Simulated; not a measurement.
# C₂H₈OSi₂: one molecule under many settings

How do the results and run time of C₂H₈OSi₂ respond when the settings are drawn wide?

Program: an electronic-structure code, Gaussian basis. Level of theory: the settings change from run to run. These are calculated values, not measurements.

## (1) The molecule

The structure was relaxed beforehand with PBE0-D4 in a triple-zeta def2 set.

SMILES `C=C[SiH2][SiH2]O`, 13 atoms, charge 0, spin multiplicity 1.

Atoms are counted from 1 here; the program's logs count them from 0.

Bond lengths: C1–C2 1.331 Å, C1–H6 1.086 Å, C1–H7 1.087 Å, C2–Si3 1.866 Å, C2–H8 1.090 Å, Si3–Si4 2.352 Å, Si3–H9 1.490 Å, Si3–H10 1.490 Å, Si4–O5 1.657 Å, Si4–H11 1.494 Å, Si4–H12 1.485 Å, O5–H13 0.958 Å. Angles: C2–C1–H6 121.8°, C2–C1–H7 122.1°, H6–C1–H7 116.1°, C1–C2–Si3 124.1°, C1–C2–H8 117.9°, Si3–C2–H8 118.0°, C2–Si3–Si4 108.2°, C2–Si3–H9 109.8°, C2–Si3–H10 109.0°, Si4–Si3–H9 110.6°, Si4–Si3–H10 110.2°, H9–Si3–H10 108.9°, Si3–Si4–O5 110.9°, Si3–Si4–H11 108.4°, Si3–Si4–H12 112.6°, O5–Si4–H11 110.9°, O5–Si4–H12 105.5°, H11–Si4–H12 108.5° and more.

Geometry (Å):

```xyz
13
C2H8OSi2
C    -2.3024   -0.5799    0.2845
C    -1.2282   -0.5711   -0.5012
Si    0.4844   -1.0508    0.0629
Si    1.7656    0.9109    0.2717
O     1.4712    1.9463   -0.9879
H    -2.2519   -0.9075    1.3191
H    -3.2808   -0.2681   -0.0707
H    -1.3527   -0.2375   -1.5312
H     1.1013   -1.9771   -0.9279
H     0.3862   -1.7450    1.3782
H     1.4348    1.5537    1.5789
H     3.2261    0.6461    0.2337
H     0.5670    2.2452   -1.0955
```

## (2) RPBE/x2c-TZVPPall

This run has D3(BJ) with three-body dispersion.

Contents of in.yaml:

```yaml
crystal:
  periodic: [false, false, false]
  atoms:
    - {symbol: C, position_ang: [-2.302369, -0.579921, 0.284488]}
    - {symbol: C, position_ang: [-1.228246, -0.571099, -0.501157]}
    - {symbol: Si, position_ang: [0.484364, -1.050807, 0.062912]}
    - {symbol: Si, position_ang: [1.765561, 0.910911, 0.271748]}
    - {symbol: O, position_ang: [1.471174, 1.946320, -0.987930]}
    - {symbol: H, position_ang: [-2.251850, -0.907503, 1.319147]}
    - {symbol: H, position_ang: [-3.280809, -0.268118, -0.070690]}
    - {symbol: H, position_ang: [-1.352683, -0.237510, -1.531242]}
    - {symbol: H, position_ang: [1.101318, -1.977082, -0.927905]}
    - {symbol: H, position_ang: [0.386152, -1.744979, 1.378203]}
    - {symbol: H, position_ang: [1.434784, 1.553746, 1.578863]}
    - {symbol: H, position_ang: [3.226061, 0.646094, 0.233660]}
    - {symbol: H, position_ang: [0.567047, 2.245248, -1.095498]}
basis:
  gaussian: {orbitals: x2c-TZVPPall}
hamiltonian: {xc: {name: RPBE}, dispersion: d3bjatm}
```

On the command line:

```sh
> dft run in.yaml --threads 4 --pin off --events-out ev --progress --plain --max-ram 10444MiB
```

The log of the run:

```text
Functional definition: RPBE
  name "RPBE"
  cite "Hammer, Hansen & Nørskov, Phys. Rev. B 59, 7413 (1999) doi:10.1103/PhysRevB.59.7413"
  cite "Perdew, Burke & Ernzerhof, Phys. Rev. Lett. 77, 3865 (1996) doi:10.1103/PhysRevLett.77.3865"
  parameter kappa = 0.804
  parameter beta = 0.06672455060314922
  exchange = rpbe_x(kappa = kappa, mu = beta*pi^2/3)
  correlation = pbe_c(beta = beta)
1587 factors; their error is unknown
mean field evaluation 1: about -20029.3354 eV, gradient 8.2e1 eV
mean field evaluation 2: about -19974.7819 eV, gradient 1.7e2 eV
mean field evaluation 4: about -20042.8204 eV, gradient 1.6e1 eV
mean field evaluation 8: about -20043.3873 eV, gradient 1.2e-1 eV
mean field evaluation 16: about -20043.3494 eV, gradient 3.0e-4 eV
mean field -20043.34940067 eV, -736.5795046043 hartree, gradient 3.3e-5 eV, S^2 0.000000; 0 other end points of the search recorded, 0 dependent functions left out
reference -20043.34945116 eV, -736.5795064598 hartree; 28, 28 occupied and 261, 261 virtual orbitals, 1587 factors
Total energy: -20045.04254636 eV, -736.6417265610 hartree
Relativity: scalar
```

Run time: 2.4 s. Hardware: 4 threads of Intel Xeon at 2.60GHz, shared host; peak memory 0.43 GiB.

## (3) wB97/aug-cc-pVDZ

Set apart from the defaults: multiplicity 3, restricted open-shell orbitals.

Changes to in.yaml since step 2:

```diff
@@ -17,3 +17,5 @@
 basis:
-  gaussian: {orbitals: x2c-TZVPPall}
-hamiltonian: {xc: {name: RPBE}, dispersion: d3bjatm}
+  gaussian: {orbitals: aug-cc-pVDZ}
+magnetization: {spin_polarized: false, initial_magnetization: 2}
+hamiltonian: {xc: {name: wB97}}
+output: {forces: true}
```

The command is unchanged.

The log of the run:

```text
Functional definition: wB97
  name "wB97"
  cite "Chai & Head-Gordon, J. Chem. Phys. 128, 084106 (2008) doi:10.1063/1.2834918"
  cite "Becke, J. Chem. Phys. 107, 8554 (1997) doi:10.1063/1.475007"
  parameter omega = 0.4/bohr
  parameter cx1 = 1.13116
  parameter cx2 = -2.74915
  parameter cx3 = 12.0900
  parameter cx4 = -5.71642
  parameter css1 = -2.55352
  parameter css2 = 11.8926
  parameter css3 = -26.9452
  parameter css4 = 17.0927
  parameter cos1 = 3.99051
  parameter cos2 = -17.0066
  parameter cos3 = 1.07292
  parameter cos4 = 8.88211
  # The coefficients of nought are those of the uniform gas.
  exchange = spin_sum(e_x_unif_sr(omega)*poly(b97_u_x, 1, cx1, cx2, cx3, cx4)) + exact_x_lr(omega)
  correlation = spin_sum(e_c_pw_same_spin*poly(b97_u_same, 1, css1, css2, css3, css4))
      + integral(e_c_pw_opposite_spin*poly(b97_u_opposite, 1, cos1, cos2, cos3, cos4))
1809 factors; their error is unknown
979 factors; integrals over basis functions are off by at most 6.9e-6 eV
mean field evaluation 1: about -19989.3459 eV, gradient 6.4e1 eV
mean field evaluation 2: about -19973.5199 eV, gradient 8.7e1 eV
mean field evaluation 4: about -20000.1074 eV, gradient 1.3e1 eV
mean field evaluation 8: about -20001.4655 eV, gradient 3.0e0 eV
mean field evaluation 16: about -20001.4814 eV, gradient 2.7e-2 eV
mean field evaluation 32: about -19992.6252 eV, gradient 5.3e1 eV
mean field -20001.48143459 eV, -735.0408852300 hartree, gradient 1.3e-5 eV, S^2 2.000000; 1 other end points of the search recorded, 0 dependent functions left out
the calculation of the forces begins
reference -20001.48141033 eV, -735.0408843385 hartree; 29, 27 occupied and 166, 168 virtual orbitals, 1809 factors
Total energy: -20001.48141033 eV, -735.0408843385 hartree
Atom 0 at    -2.302369    -0.579921     0.284488 Å, force    -8.274379     0.029847     5.967703 eV/Å
Atom 1 at    -1.228246    -0.571099    -0.501157 Å, force     8.573176    -0.096488    -5.723235 eV/Å
Atom 2 at     0.484364    -1.050807     0.062912 Å, force    -0.360168     0.141817    -0.383946 eV/Å
Atom 3 at     1.765561     0.910911     0.271748 Å, force     0.280648    -0.845716     1.064131 eV/Å
Atom 4 at     1.471174     1.946320    -0.987930 Å, force    -0.197234     0.838570    -1.045544 eV/Å
Atom 5 at    -2.251850    -0.907503     1.319147 Å, force    -0.096699    -0.038223     0.212875 eV/Å
Atom 6 at    -3.280809    -0.268118    -0.070690 Å, force    -0.219547     0.015726     0.038734 eV/Å
Atom 7 at    -1.352683    -0.237510    -1.531242 Å, force     0.126589     0.011747    -0.223985 eV/Å
Atom 8 at     1.101318    -1.977082    -0.927905 Å, force     0.177023    -0.072357    -0.140872 eV/Å
Atom 9 at     0.386152    -1.744979     1.378203 Å, force    -0.035499    -0.077867     0.190167 eV/Å
Atom 10 at     1.434784     1.553746     1.578863 Å, force    -0.050876     0.088022     0.131930 eV/Å
Atom 11 at     3.226061     0.646094     0.233660 Å, force     0.173361    -0.037343    -0.020256 eV/Å
Atom 12 at     0.567047     2.245248    -1.095498 Å, force    -0.096395     0.042264    -0.067702 eV/Å
Dipole moment:    -0.337347     0.004281     0.028191 e Å
```

Run time: 40 s. Hardware: 4 threads of Intel Xeon at 2.60GHz, shared host; peak memory 1.4 GiB.

Largest force 10.308 eV/Å, dipole 1.63 D.

## (4) r2SCANh/def2-mTZVP

This run has atoms shaken by 0.03 Å, D4 dispersion.

Contents of in.yaml:

```yaml
crystal:
  periodic: [false, false, false]
  atoms:
    - {symbol: C, position_ang: [-2.271364, -0.617109, 0.234673]}
    - {symbol: C, position_ang: [-1.215221, -0.545808, -0.502916]}
    - {symbol: Si, position_ang: [0.493354, -1.043383, 0.041612]}
    - {symbol: Si, position_ang: [1.705449, 0.915340, 0.250070]}
    - {symbol: O, position_ang: [1.504500, 1.974600, -0.983479]}
    - {symbol: H, position_ang: [-2.219076, -0.923307, 1.344128]}
    - {symbol: H, position_ang: [-3.287094, -0.321498, -0.094667]}
    - {symbol: H, position_ang: [-1.398803, -0.228281, -1.561002]}
    - {symbol: H, position_ang: [1.116221, -1.980860, -0.910616]}
    - {symbol: H, position_ang: [0.371930, -1.745296, 1.355334]}
    - {symbol: H, position_ang: [1.391736, 1.534172, 1.567230]}
    - {symbol: H, position_ang: [3.256262, 0.640084, 0.184769]}
    - {symbol: H, position_ang: [0.556585, 2.250395, -1.095694]}
basis:
  gaussian: {orbitals: def2-mTZVP}
hamiltonian: {xc: {name: r2SCANh}, dispersion: d4}
output: {forces: true}
```

Same command.

The log of the run:

```text
Functional definition: r2SCANh
  name "r2SCANh"
  cite "Bursch, Neugebauer, Ehlert & Grimme, J. Chem. Phys. 156, 134105 (2022) doi:10.1063/5.0086040"
  cite "Furness, Kaplan, Ning, Perdew & Sun, J. Phys. Chem. Lett. 11, 8208 (2020) doi:10.1021/acs.jpclett.0c02405"
  cite "Furness, Kaplan, Ning, Perdew & Sun, J. Phys. Chem. Lett. 11, 9248 (2020) doi:10.1021/acs.jpclett.0c03077"
  parent r2scan
  parameter a = 0.1
  parameter k0 = 0.174
  parameter k1 = 0.065
  parameter a1 = 4.9479
  exchange = (1 - a)*r2scan_x(k0 = k0, k1 = k1, a1 = a1) + a*exact_x
  correlation = r2scan_c
1216 factors; integrals over basis functions are off by at most 1.1e-3 eV
mean field evaluation 1: about -19993.2574 eV, gradient 7.3e1 eV
mean field evaluation 2: about -19974.6874 eV, gradient 1.2e2 eV
mean field evaluation 4: about -20003.7009 eV, gradient 7.6e0 eV
mean field evaluation 8: about -20003.8805 eV, gradient 4.8e-1 eV
mean field evaluation 16: about -20003.8810 eV, gradient 6.0e-5 eV
mean field -20003.88104566 eV, -735.1290693104 hartree, gradient 6.0e-5 eV, S^2 0.000000; 0 other end points of the search recorded, 0 dependent functions left out
the calculation of the forces begins
reference -20003.88105935 eV, -735.1290698134 hartree; 28, 28 occupied and 102, 102 virtual orbitals, 1216 factors
Total energy: -20003.96105874 eV, -735.1320097367 hartree
Atom 0 at    -2.271364    -0.617109     0.234673 Å, force    -2.654776    -0.170168     3.461544 eV/Å
Atom 1 at    -1.215221    -0.545808    -0.502916 Å, force     1.402725     0.097741    -2.642510 eV/Å
Atom 2 at     0.493354    -1.043383     0.041612 Å, force    -0.199073    -0.100840     0.209446 eV/Å
Atom 3 at     1.705449     0.915340     0.250070 Å, force     2.206877    -0.499875     0.535657 eV/Å
Atom 4 at     1.504500     1.974600    -0.983479 Å, force    -1.882942     0.806583    -0.663485 eV/Å
Atom 5 at    -2.219076    -0.923307     1.344128 Å, force    -0.110275     0.353296    -1.756460 eV/Å
Atom 6 at    -3.287094    -0.321498    -0.094667 Å, force     0.665375    -0.221064     0.102551 eV/Å
Atom 7 at    -1.398803    -0.228281    -1.561002 Å, force     0.433065    -0.202363     0.764934 eV/Å
Atom 8 at     1.116221    -1.980860    -0.910616 Å, force     0.074138    -0.119285    -0.235957 eV/Å
Atom 9 at     0.371930    -1.745296     1.355334 Å, force     0.029445     0.092572    -0.031170 eV/Å
Atom 10 at     1.391736     1.534172     1.567230 Å, force    -0.045223     0.043708     0.053608 eV/Å
Atom 11 at     3.256262     0.640084     0.184769 Å, force    -1.281341     0.157991     0.215620 eV/Å
Atom 12 at     0.556585     2.250395    -1.095694 Å, force     1.362005    -0.238295    -0.013779 eV/Å
Dipole moment:    -0.448138     0.009278     0.010343 e Å
```

Wall time 2.7 s (4 threads of Intel Xeon at 2.60GHz, shared host); peak memory 0.33 GiB.

Largest force 4.366 eV/Å, dipole 2.15 D.

## (5) BLYP/def2-mTZVPP

Set apart from the defaults: D4 dispersion, the search for lower states set to off.

Contents of in.yaml:

```yaml
crystal:
  periodic: [false, false, false]
  atoms:
    - {symbol: C, position_ang: [-2.302369, -0.579921, 0.284488]}
    - {symbol: C, position_ang: [-1.228246, -0.571099, -0.501157]}
    - {symbol: Si, position_ang: [0.484364, -1.050807, 0.062912]}
    - {symbol: Si, position_ang: [1.765561, 0.910911, 0.271748]}
    - {symbol: O, position_ang: [1.471174, 1.946320, -0.987930]}
    - {symbol: H, position_ang: [-2.251850, -0.907503, 1.319147]}
    - {symbol: H, position_ang: [-3.280809, -0.268118, -0.070690]}
    - {symbol: H, position_ang: [-1.352683, -0.237510, -1.531242]}
    - {symbol: H, position_ang: [1.101318, -1.977082, -0.927905]}
    - {symbol: H, position_ang: [0.386152, -1.744979, 1.378203]}
    - {symbol: H, position_ang: [1.434784, 1.553746, 1.578863]}
    - {symbol: H, position_ang: [3.226061, 0.646094, 0.233660]}
    - {symbol: H, position_ang: [0.567047, 2.245248, -1.095498]}
basis:
  gaussian: {orbitals: def2-mTZVPP}
hamiltonian: {xc: {name: BLYP}, dispersion: d4}
scf: {lower_state_search: off}
output: {forces: true}
```

The command is unchanged.

The log of the run:

```text
Functional definition: BLYP
  name "BLYP"
  cite "Becke, Phys. Rev. A 38, 3098 (1988) doi:10.1103/PhysRevA.38.3098"
  cite "Lee, Yang & Parr, Phys. Rev. B 37, 785 (1988) doi:10.1103/PhysRevB.37.785"
  parameter beta = 0.0042
  parameter a = 0.04918
  parameter b = 0.132
  parameter c = 0.2533
  parameter d = 0.349
  exchange = b88_x(beta = beta)
  correlation = lyp_c(a = a, b = b, c = c, d = d)
these checks for a lower state are left out or cut short: stability, starts, cluster_reference, orbital_swaps, neighbouring_geometries, increment
1471 factors; their error is unknown
mean field evaluation 1: about -19991.3372 eV, gradient 8.8e1 eV
mean field evaluation 2: about -19931.5320 eV, gradient 1.8e2 eV
mean field evaluation 4: about -20006.2987 eV, gradient 1.8e1 eV
mean field evaluation 8: about -20006.9774 eV, gradient 1.2e-1 eV
mean field evaluation 16: about -20006.9473 eV, gradient 9.1e-5 eV
mean field -20006.94725673 eV, -735.2417504889 hartree, gradient 1.4e-6 eV, S^2 0.000000; 0 other end points of the search recorded, 0 dependent functions left out
the calculation of the forces begins
reference -20006.94767403 eV, -735.2417658246 hartree; 28, 28 occupied and 128, 128 virtual orbitals, 1471 factors
Total energy: -20007.57180649 eV, -735.2647022692 hartree
Atom 0 at    -2.302369    -0.579921     0.284488 Å, force    -0.402352     0.006249     0.280621 eV/Å
Atom 1 at    -1.228246    -0.571099    -0.501157 Å, force     0.308248     0.017481    -0.304612 eV/Å
Atom 2 at     0.484364    -1.050807     0.062912 Å, force     0.210030    -0.189009     0.037811 eV/Å
Atom 3 at     1.765561     0.910911     0.271748 Å, force     0.197676    -0.413311     0.641118 eV/Å
Atom 4 at     1.471174     1.946320    -0.987930 Å, force     0.440995     0.310820    -0.542053 eV/Å
Atom 5 at    -2.251850    -0.907503     1.319147 Å, force    -0.027221    -0.055805     0.201128 eV/Å
Atom 6 at    -3.280809    -0.268118    -0.070690 Å, force    -0.203840     0.055326    -0.040951 eV/Å
Atom 7 at    -1.352683    -0.237510    -1.531242 Å, force    -0.002531     0.059716    -0.204055 eV/Å
Atom 8 at     1.101318    -1.977082    -0.927905 Å, force     0.020956    -0.040333    -0.029406 eV/Å
Atom 9 at     0.386152    -1.744979     1.378203 Å, force    -0.008098    -0.035882     0.039466 eV/Å
Atom 10 at     1.434784     1.553746     1.578863 Å, force     0.006302     0.030500     0.055880 eV/Å
Atom 11 at     3.226061     0.646094     0.233660 Å, force     0.064700     0.010524    -0.008661 eV/Å
Atom 12 at     0.567047     2.245248    -1.095498 Å, force    -0.604865     0.243724    -0.126286 eV/Å
Dipole moment:    -0.339963     0.027469     0.040609 e Å
Checks for a lower state left out: stability, starts, cluster_reference, orbital_swaps, neighbouring_geometries, increment
```

Run time: 1 s. Hardware: 4 threads of Intel Xeon at 2.60GHz, shared host.

Largest force 0.788 eV/Å, dipole 1.65 D.

## (6) PBE-QIDH/x2c-TZVPPall

Changes to in.yaml since step 5:

```diff
@@ -17,5 +17,4 @@
 basis:
-  gaussian: {orbitals: def2-mTZVPP}
-hamiltonian: {xc: {name: BLYP}, dispersion: d4}
-scf: {lower_state_search: off}
+  gaussian: {orbitals: x2c-TZVPPall}
+hamiltonian: {xc: {name: PBE-QIDH}}
 output: {forces: true}
```

Same command.

The log of the run:

```text
Functional definition: PBE-QIDH
  name "PBE-QIDH"
  cite "Brémond, Sancho-García, Pérez-Jiménez & Adamo, J. Chem. Phys. 141, 031101 (2014) doi:10.1063/1.4890314"
  cite "Perdew, Burke & Ernzerhof, Phys. Rev. Lett. 77, 3865 (1996) doi:10.1103/PhysRevLett.77.3865"
  parameter a = 3^(-1/3)
  parameter c = 1/3
  exchange = (1 - a)*pbe_x + a*exact_x
  correlation = (1 - c)*pbe_c + c*(mp2_os + mp2_ss)
1684 factors; integrals over basis functions are off by at most 9.6e-4 eV
mean field evaluation 1: about -20013.7979 eV, gradient 5.1e1 eV
mean field evaluation 2: about -20014.0259 eV, gradient 5.1e1 eV
mean field evaluation 4: about -20019.2181 eV, gradient 4.7e0 eV
mean field evaluation 8: about -20019.2806 eV, gradient 3.1e-1 eV
mean field evaluation 16: about -20019.2809 eV, gradient 2.3e-4 eV
mean field -20019.28091415 eV, -735.6950040391 hartree, gradient 3.0e-6 eV, S^2 0.000000; 0 other end points of the search recorded, 0 dependent functions left out
13 core orbitals not correlated: weight in the atoms' cores, before any rotation towards them, 1.000 or more for the frozen orbitals, at most 0.000 for the correlated occupied ones
reference -20019.28092904 eV, -735.6950045861 hartree; 15, 15 occupied and 261, 261 virtual orbitals, 1684 factors
second order -25.00917601 eV of doubles, -0.00000000 eV of singles
the calculation of the forces begins
Total energy: -20027.61732104 eV, -736.0013613417 hartree
Relativity: scalar
Atom 0 at    -2.302369    -0.579921     0.284488 Å, force    -0.134449    -0.006740     0.091763 eV/Å
Atom 1 at    -1.228246    -0.571099    -0.501157 Å, force     0.022904     0.028649    -0.133707 eV/Å
Atom 2 at     0.484364    -1.050807     0.062912 Å, force     0.016572    -0.097654     0.030203 eV/Å
Atom 3 at     1.765561     0.910911     0.271748 Å, force     0.054427     0.121285    -0.005346 eV/Å
Atom 4 at     1.471174     1.946320    -0.987930 Å, force    -0.267976    -0.016886     0.108369 eV/Å
Atom 5 at    -2.251850    -0.907503     1.319147 Å, force     0.013147     0.055455    -0.191805 eV/Å
Atom 6 at    -3.280809    -0.268118    -0.070690 Å, force     0.185516    -0.054319     0.053882 eV/Å
Atom 7 at    -1.352683    -0.237510    -1.531242 Å, force    -0.004208    -0.054183     0.188679 eV/Å
Atom 8 at     1.101318    -1.977082    -0.927905 Å, force    -0.075550     0.101201     0.111967 eV/Å
Atom 9 at     0.386152    -1.744979     1.378203 Å, force     0.003563     0.075100    -0.145830 eV/Å
Atom 10 at     1.434784     1.553746     1.578863 Å, force     0.043504    -0.074847    -0.164527 eV/Å
Atom 11 at     3.226061     0.646094     0.233660 Å, force    -0.179389     0.035416     0.003850 eV/Å
Atom 12 at     0.567047     2.245248    -1.095498 Å, force     0.321940    -0.112476     0.052504 eV/Å
Dipole moment:    -0.386059     0.021459     0.038906 e Å
```

Wall time 16 s (4 threads of Intel Xeon at 2.60GHz, shared host); peak memory 0.98 GiB.

Largest force 0.345 eV/Å, dipole 1.87 D.

## (7) B97/aug-pcseg-2

Changes to in.yaml since step 6:

```diff
@@ -17,4 +17,4 @@
 basis:
-  gaussian: {orbitals: x2c-TZVPPall}
-hamiltonian: {xc: {name: PBE-QIDH}}
+  gaussian: {orbitals: aug-pcseg-2}
+hamiltonian: {xc: {name: B97}}
 output: {forces: true}
```

Launched as before.

The log of the run:

```text
Functional definition: B97
  name "B97"
  cite "Becke, J. Chem. Phys. 107, 8554 (1997) doi:10.1063/1.475007"
  parameter cx = 0.1943
  parameter cx0 = 0.8094
  parameter cx1 = 0.5073
  parameter cx2 = 0.7481
  parameter css0 = 0.1737
  parameter css1 = 2.3487
  parameter css2 = -2.4868
  parameter cos0 = 0.9454
  parameter cos1 = 0.7471
  parameter cos2 = -4.5961
  exchange = spin_sum(e_x_unif_s*poly(b97_u_x, cx0, cx1, cx2)) + cx*exact_x
  correlation = spin_sum(e_c_pw_same_spin*poly(b97_u_same, css0, css1, css2))
      + integral(e_c_pw_opposite_spin*poly(b97_u_opposite, cos0, cos1, cos2))
1779 factors; their error is unknown
mean field evaluation 1: about -19994.4609 eV, gradient 7.5e1 eV
mean field evaluation 2: about -19974.1870 eV, gradient 1.2e2 eV
mean field evaluation 4: about -20005.9467 eV, gradient 8.1e0 eV
mean field evaluation 8: about -20006.0940 eV, gradient 1.1e-1 eV
mean field evaluation 16: about -20006.1396 eV, gradient 4.0e-4 eV
mean field -20006.13964096 eV, -735.2120711569 hartree, gradient 2.6e-5 eV, S^2 0.000000; 0 other end points of the search recorded, 0 dependent functions left out
the calculation of the forces begins
reference -20006.13969326 eV, -735.2120730788 hartree; 28, 28 occupied and 394, 394 virtual orbitals, 1779 factors
Total energy: -20006.13969326 eV, -735.2120730788 hartree
Atom 0 at    -2.302369    -0.579921     0.284488 Å, force    -0.281154     0.000079     0.173574 eV/Å
Atom 1 at    -1.228246    -0.571099    -0.501157 Å, force     0.131091    -0.000521    -0.199669 eV/Å
Atom 2 at     0.484364    -1.050807     0.062912 Å, force     0.067555    -0.168593     0.025954 eV/Å
Atom 3 at     1.765561     0.910911     0.271748 Å, force     0.161202    -0.044412     0.206372 eV/Å
Atom 4 at     1.471174     1.946320    -0.987930 Å, force    -0.060613     0.163734    -0.157923 eV/Å
Atom 5 at    -2.251850    -0.907503     1.319147 Å, force    -0.021637     0.002802     0.000584 eV/Å
Atom 6 at    -3.280809    -0.268118    -0.070690 Å, force    -0.011206     0.000362     0.012128 eV/Å
Atom 7 at    -1.352683    -0.237510    -1.531242 Å, force    -0.006951     0.004159    -0.015500 eV/Å
Atom 8 at     1.101318    -1.977082    -0.927905 Å, force    -0.005852     0.004626     0.012994 eV/Å
Atom 9 at     0.386152    -1.744979     1.378203 Å, force     0.007214    -0.000198    -0.019272 eV/Å
Atom 10 at     1.434784     1.553746     1.578863 Å, force     0.013946     0.001783    -0.014284 eV/Å
Atom 11 at     3.226061     0.646094     0.233660 Å, force    -0.013430     0.011520     0.005782 eV/Å
Atom 12 at     0.567047     2.245248    -1.095498 Å, force     0.019837     0.024658    -0.030739 eV/Å
Dipole moment:    -0.373400     0.018967     0.036499 e Å
```

It took 20 s on 4 threads of Intel Xeon at 2.60GHz, shared host; peak memory 2.2 GiB.

Largest force 0.330 eV/Å, dipole 1.80 D.

(Continued in part 2 of 2.)
